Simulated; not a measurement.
**Os: stress in a strained cell**

Os is deformed so: equal xy, yz and zx engineering shear strains of +1 %. What stress and forces result, by LAPW, PAW and all-electron datasets made for the crystal?

Computed with an electronic-structure code (DFT PBE, scalar-relativistic, unless a step's input says otherwise).

## Step 1: The system as given

It takes space group Fm-3m (No. 225, cubic). Conventional cell: a = 3.890 Å, b = 3.890 Å, c = 3.890 Å, α = 90.00°, β = 90.00°, γ = 90.00°. Os (site symmetry m-3m) is surrounded by 12 Os at 2.75 Å.

Structure file:

```cif
data_structure
_symmetry_space_group_name_H-M 'P 1'
_symmetry_Int_Tables_number 1
_cell_length_a 2.7506
_cell_length_b 2.7506
_cell_length_c 2.7506
_cell_angle_alpha 60.000
_cell_angle_beta 60.000
_cell_angle_gamma 60.000
_cell_volume 14.72
loop_
_atom_site_label
_atom_site_type_symbol
_atom_site_fract_x
_atom_site_fract_y
_atom_site_fract_z
_atom_site_occupancy
Os1 Os 0.00000 0.00000 0.00000 1
```

## Step 2: The deformed structure

Space group Fm-3m before, R-3m after.

## Step 3: All-electron LAPW

File input.yaml:

```yaml
crystal:
  lattice:
    - [0.01945, 1.954725, 1.954725]
    - [1.954725, 0.01945, 1.954725]
    - [1.954725, 1.954725, 0.01945]
  atoms:
    - { symbol: Os, position: [0.0, 0.0, 0.0] }
kpoints:
  mp_grid: { grid: [14, 14, 14] }
  band_path:
    path:
      - [0.0, 0.0, 0.0]
      - [0.5, 0.5, 0.5]
      - [0.247543133, 0.5, 0.752456867]
      - [-0.247543133, 0.247543133, 0.5]
      - [0.0, 0.0, 0.5]
      - [0.0, 0.0, 0.0]
      - [-0.3737715665, 0.0, 0.3737715665]
      - [0.0, 0.3737715665, 0.6262284335]
      - [0.0, 0.5, 0.5]
    npoints: 5
scf:
  occupations: { method: fermi_dirac, width: 0.05 }
hamiltonian:
  xc: pbe
  pseudopotentials: { kind: all_electron, lapw: { basis_error: 0.0005 } }
output:
  forces: true
  stress: true
  eigenvalues: true
```

Launch:

```console
dft run input.yaml --threads 1 --pin off --max-ram 3072MiB --backend cpu --events-out ev --progress --plain --runs-dir out
```

Log, cut to the lines that bear on the results:

```text
LAPW: plane waves up to 8.877 Å⁻¹, error target 5.0e-4 eV per atom; small_component_spin mean_spin; Os in spheres of 1.368 Å, 40 of its electrons in bands, Dirac shells []
[...]
Pseudopotentials: kind: all_electron
Pseudopotential: Os, LAPW, valence charge 40, Koelling and Harmon's equation, gaussian nucleus
Functional definition: PBE
[...]
Crystal: 1 atoms, lattice volume = 14.715 Å³
Basis set: ecut = 300.2046289538577 eV, 169 PW (Γ), exchange–correlation at level 2
Bands: 24, of which v1, the nominal top of the filled ones, is band 20 counted from 1 (19 counted from 0)
Symmetry: 12 space group operations
Space group: R-3m (ITA 166), of the structure as read, at distance tolerance 2.5e-5 Å
k-points: 288 of 2744
[...]
SCF iter   1: F=—  HF=-469425.911205 eV  |F-HF|=—  |Δ(HF+E_count)|=         —  Δρ=2.52e-2  dr2=4.22e-2  ethr=1.05e-4  ⟨swp⟩=3.0  Hψ=44075  notcnv=0
[...]
the basis was enlarged: its passes take 157.1 KiB over the memory plan, 1 of 1 planned eigensolver slots
[...]
SCF iter   6: F=-469425.756862 eV  HF=-469425.756862 eV  |F-HF|=1.90e-8  |Δ(HF+E_count)|=   3.25e-7  Δρ=9.67e-6  dr2=1.31e-8  ethr=6.66e-10  ⟨swp⟩=3.0  Hψ=20729  notcnv=0
[...]
NSCF: frozen V_eff on 41 k-points
SCF converged after 6 iterations
Free energy (F): -469425.756862 eV
[...]
E sigma→0 (E₀):  -469425.751772 eV
Entropy (-TS):   -0.010180 eV (-10.180 meV/atom)
Fermi energy:    30.709898 eV
[...]
--- Forces (eV/Å), atoms counted from 1 ---
  atom   1  Os     0.00000000     0.00000000     0.00000000
[...]
--- Stress (GPa, compression-positive) ---
       -9.277146      -2.573765      -2.573765
       -2.573765      -9.277146      -2.573765
       -2.573765      -2.573765      -9.277146
  P = ⅓ Tr σ = -9.2771 GPa (-92.771 kbar)
--- Band table (eV; the first three rows and the last of 288) ---
  k-point 0: bands = ["-236.6544", "-236.6544", "-236.6530", "-236.6383", "-236.6383", "-55.6642", "-16.2244", "-16.1994", "-16.1993", "-16.1993", "-16.1947", "-16.1947", "-16.1944", "-14.6323", "-14.6021", "-14.6021", "20.3569", "27.7965", "28.0417", "28.0417", "30.8013", "30.8013", [...]
[...]
```

Wall time 22 s (1 thread of Intel Xeon Platinum 8488C (Sapphire Rapids), shared host); peak memory 0.58 GiB.

Read from it: pressure -9.28 GPa; no gap.

## Step 4: Frozen-core PAW

File input.yaml:

```yaml
crystal:
  lattice:
    - [0.01945, 1.954725, 1.954725]
    - [1.954725, 0.01945, 1.954725]
    - [1.954725, 1.954725, 0.01945]
  atoms:
    - { symbol: Os, position: [0.0, 0.0, 0.0] }
kpoints:
  mp_grid: { grid: [14, 14, 14] }
scf:
  occupations: { method: fermi_dirac, width: 0.05 }
hamiltonian:
  xc: pbe
  pseudopotentials: { kind: paw }
output:
  forces: true
  stress: true
  eigenvalues: true
  efg: { contact_densities: true }
  write_density: true
  write_potential: true
  elf: true
  volumetric_format: npy
```

Launch:

```console
dft run input.yaml --threads 1 --pin off --max-ram 3072MiB --backend cpu --events-out ev --progress --plain --runs-dir out
```

Log, cut to the lines that bear on the results:

```text
Os: output.efg is read without spin–orbit coupling, which moves field gradients at and beside such atoms by some per cent and up to a factor of two; PAW files take it under magnetization.noncollinear and magnetization.spin_orbit
[...]
Pseudopotentials: kind: paw
Pseudopotential: Os, paw, valence charge 16, recommended cutoff 420 eV (normal)
[... 1 set-up line as earlier in the session ...]
[...]
Crystal: 1 atoms, lattice volume = 14.715 Å³
Basis set: ecut = 420 eV, 289 PW (Γ), exchange–correlation on 40×40×40 points (8 copies of the dense FFT grid, shifted against one another)
Bands: 12, of which v1, the nominal top of the filled ones, is band 8 counted from 1 (7 counted from 0)
[... 2 set-up lines as earlier in the session ...]
k-points: 288 of 2744
[...]
SCF converged after 6 iterations
Free energy (F): -11384.390610 eV
[...]
E sigma→0 (E₀):  -11384.385522 eV
Entropy (-TS):   -0.010176 eV (-10.176 meV/atom)
Fermi energy:    24.326897 eV
[...]
--- Forces (eV/Å), atoms counted from 1 ---
  atom   1  Os     0.00000000     0.00000000    -0.00000000
[...]
--- Stress (GPa, compression-positive) ---
       -9.294844      -2.574782      -2.574782
       -2.574782      -9.294844      -2.574782
       -2.574782      -2.574782      -9.294844
  P = ⅓ Tr σ = -9.2948 GPa (-92.948 kbar)
--- PAW observables at the nuclei: V_zz in 10²¹ V/m², potentials from the cell's mean, atoms counted from 1 ---
  atom   1  Os V_zz =    +2.572487   η = 0.0000   by run symmetry: allowed
            electrostatic potential = -15468.119032 V   contact ρ = 10311543.444746 e/Å³
--- Band table (eV; the first three rows and the last of 288) ---
  k-point 0: bands = ["-62.0405", "-21.0127", "-20.9826", "-20.9826", "13.9673", "21.4118", "21.6570", "21.6570", "24.4175", "24.4175", "37.7665", "42.9194"]
[...]
```

Run time: 4 s. Hardware: 1 thread of Intel Xeon Platinum 8488C (Sapphire Rapids), shared host; peak memory 0.45 GiB.

Result: pressure -9.29 GPa; no gap; Vzz Os 2.57 (η = 0.00) (10²¹ V/m²).

The fields are shown in the conventional cell of this run's space group, carried over from its grid by interpolation.

Density in a lattice plane of the grid's cell (edges 2.74 and 6.81 Å, at 0.000 of the third edge), which holds Os.

Ten even steps from ' ' (0.18 e/Å³) to '@' (7.75 e/Å³):
```
@@%%==..      ..==%%
==--..          ..--
                    
                    
                    
        ......      
        ..::..      
          ..        
                    
                    
                    
          ..        
        ..::..      
        ......      
                    
                    
                    
==--..          ..--
@@%%==..      ..==%%
@@@@**::      ::**@@
```
Columns run along the first of these edges and rows up along the second, over one cell in 10 and 20 even steps from the bottom left corner. Atoms in the plane (fractional): Os at (0.00, 0.00).

ELF in the same plane.

Ten even steps from ' ' (0.18) to '@' (0.67):
```
%%@@@@==::--::==@@@@
%%##==::::--::::==##
....::----::----::..
::------......------
----::..::::::..::--
----::::==++==::::--
----::::==++==::::--
::::....::--::....::
  ....::::::::::....
    ..----==----..  
  ....::::::::::....
::::....::--::....::
----::::==++==::::--
----::::==++==::::--
----::..::::::..::--
::------......------
....::----::----::..
%%##==::::--::::==##
%%@@@@==::--::==@@@@
  **@@++::==::++@@**
```
Columns run along the first of these edges and rows up along the second, over one cell in 10 and 20 even steps from the bottom left corner. Atoms in the plane (fractional): Os at (0.00, 0.00).

Both are smooth fields of the valence electrons: close to the nuclei they are not physical.

## Step 5: Datasets made for this crystal

Changes to input.yaml since step 4:

```diff
@@ -13,3 +13,3 @@
   xc: pbe
-  pseudopotentials: { kind: paw }
+  pseudopotentials: { kind: all_electron, datasets: crystal }
 output:
@@ -19,5 +19 @@
   efg: { contact_densities: true }
-  write_density: true
-  write_potential: true
-  elf: true
-  volumetric_format: npy
```

Launch:

```console
dft run input.yaml --threads 1 --pin off --max-ram 3072MiB --backend cpu --events-out ev --progress --plain --runs-dir out
```

Log, cut to the lines that bear on the results:

```text
[...]
Os: output.efg is read without spin–orbit coupling, which moves field gradients at and beside such atoms by some per cent and up to a factor of two; PAW files take it under magnetization.noncollinear and magnetization.spin_orbit
[...]
[... 1 set-up line as earlier in the session ...]
Pseudopotential: Os, paw, valence charge 30, recommended cutoff 300 eV (normal), Koelling and Harmon's equation, gaussian nucleus
[... 1 set-up line as earlier in the session ...]
[...]
Crystal: 1 atoms, lattice volume = 14.715 Å³
Basis set: ecut = 300 eV, 169 PW (Γ), exchange–correlation on 32×32×32 points (8 copies of the dense FFT grid, shifted against one another)
Bands: 8, of which v1, the nominal top of the filled ones, is band 4 counted from 1 (3 counted from 0)
[... 2 set-up lines as earlier in the session ...]
k-points: 288 of 2744
[...]
Fermi energy:    30.709917 eV
[...]
  The terms above E_closure are by the made datasets' own strengths, without shells solved beside the bands.
--- Forces (eV/Å), atoms counted from 1 ---
  atom   1  Os     0.00000000     0.00000000     0.00000000
[...]
--- Stress (GPa, compression-positive) ---
       -9.275641      -2.573265      -2.573265
       -2.573265      -9.275641      -2.573265
       -2.573265      -2.573265      -9.275641
  P = ⅓ Tr σ = -9.2756 GPa (-92.756 kbar)
  It holds what live shells' own plane waves past their cutoff add
--- PAW observables at the nuclei: V_zz in 10²¹ V/m², potentials from the cell's mean, atoms counted from 1 ---
  atom   1  Os V_zz =    +2.586220   η = 0.0000   by run symmetry: allowed
            electrostatic potential = -15468.110786 V   contact ρ = 10306055.362963 e/Å³
--- Band table (eV; the first three rows and the last of 288) ---
  k-point 0: bands = ["20.3569", "27.7966", "28.0418", "28.0418", "30.8013", "30.8013", "44.1386"]
[...]
```

It took 9.2 s on 1 thread of Intel Xeon Platinum 8488C (Sapphire Rapids), shared host; peak memory 0.53 GiB.

Read from it: pressure -9.28 GPa; no gap; Vzz Os 2.59 (η = 0.00) (10²¹ V/m²).

## Step 6: Side by side

Stress (GPa, compression positive):

| method | xx | yy | zz | yz | xz | xy |
| --- | --- | --- | --- | --- | --- | --- |
| LAPW | -9.28 | -9.28 | -9.28 | -2.57 | -2.57 | -2.57 |
| PAW | -9.29 | -9.29 | -9.29 | -2.57 | -2.57 | -2.57 |
| crystal datasets | -9.28 | -9.28 | -9.28 | -2.57 | -2.57 | -2.57 |

```
          method  pressure (GPa)  Vzz Os (10²¹ V/m²)  SCF cycles, all passes
            LAPW           -9.28                   –                       6
             PAW           -9.29                2.57                       6
crystal datasets           -9.28                2.59                       7
```

## Step 7: Summary of results

| quantity | value |
| --- | --- |
| pressure | LAPW -9.28, PAW -9.29, crystal datasets -9.28 GPa |
| largest shear or deviatoric stress (LAPW) | 2.57 GPa |

The largest part of the stress beyond the pressure is 2.57 GPa in size. No run of the undeformed cell stands beside it, so the pressure holds what the given cell had before the change. PAW: stress within 0.02 GPa of LAPW. Crystal datasets: stress within 0.01 GPa of LAPW. Spin-orbit coupling is left out, though the cell holds Os; in elements this heavy it can shift bands and gaps by tenths of an eV.
